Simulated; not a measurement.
# Cd2TeS under changes of volume

One of the cells (31.059 Å³/atom); the others are scaled copies at fixed shape and fractional positions:

```
Te Cd S
1.0
     4.44222    0.00000    0.00000
    -2.22111    3.84707    0.00000
     0.00000    0.00000    7.26964
Te Cd S
1 2 1
Direct
  0.00000 0.00000 0.63004
  0.00000 0.00000 0.02425
  0.66667 0.33333 0.47354
  0.66667 0.33333 0.12016
```

The cell comes from a database or a generator and needn't be the stable form of this composition.

| Property | Result |
| --- | --- |
| Program | unnamed code |
| Functional | r2SCAN |
| Potentials or basis | built-in PAW |
| Cutoff | 500 eV (not typed: the program's choice for these potentials) |
| k mesh | 7 × 7 × 4 |
| Occupations | fermi-dirac, width 0.05 eV |
| Spin | no spin polarisation |

```tsv
volume (Å³/atom)	energy over the lowest point (meV/atom)	pressure (GPa)	gap on the mesh (eV)	largest force (eV/Å)
29.195	?	?	?	?
29.816	0.00	0.5	0.52	0.038
30.437	0.09	-0.5	0.49	0.023
31.059	3.87	-1.4	0.45	0.047
31.680	10.93	-2.2	0.42	0.077
32.301	20.91	-2.9	0.39	0.105
32.922	33.50	-3.6	0.36	0.131
```

**Question.** What does the run at 29.195 Å³/atom give?

**Answer.** Energy over the lowest point 4.04 meV/atom; pressure 1.6 GPa; gap on the mesh 0.56 eV; largest force 0.065 eV/Å.

Worked out: A Birch-Murnaghan fit of order 3 (a polynomial in V^(-2/3)) to the other rows has its minimum at 30.11 Å³/atom with B0 = V·E''(V) = 49 GPa and B' = 4.6 at fixed shape and positions, which overstates the stiffness. It gives 4.04 meV/atom at 29.195 Å³/atom, against the run's 4.04, and -dE/dV = 1.6 GPa, against 1.6. A straight line through the other rows of the gap, of slope -1.63 eV per unit of ln V (its deformation potential), extrapolates to 0.55 eV, against the run's 0.56.

Energies are extrapolated to zero smearing.

Caveats: odd divisions of the mesh miss points on the zone boundary, where band edges often lie, so the gap on the mesh can be too wide; spin-orbit coupling is left out, which moves the levels of the heavy elements; the PAW data sets come from PBE, with cores solved anew for the run's functional, which leaves a small shift of forces and pressure.

Time and hardware: 7 timed runs behind this (r2SCAN single point; inputs of 4 atoms) needed 9.5 to 15 s of wall time each (median 11 s), on 2 threads of Arm Neoverse V2. Launch command: `dft run input.yaml --threads 2 --pin off --max-ram 5632MiB --backend cpu --events-out ev --progress --plain --runs-dir out`. The hosts were shared, so the times are rough. The program was a development build.
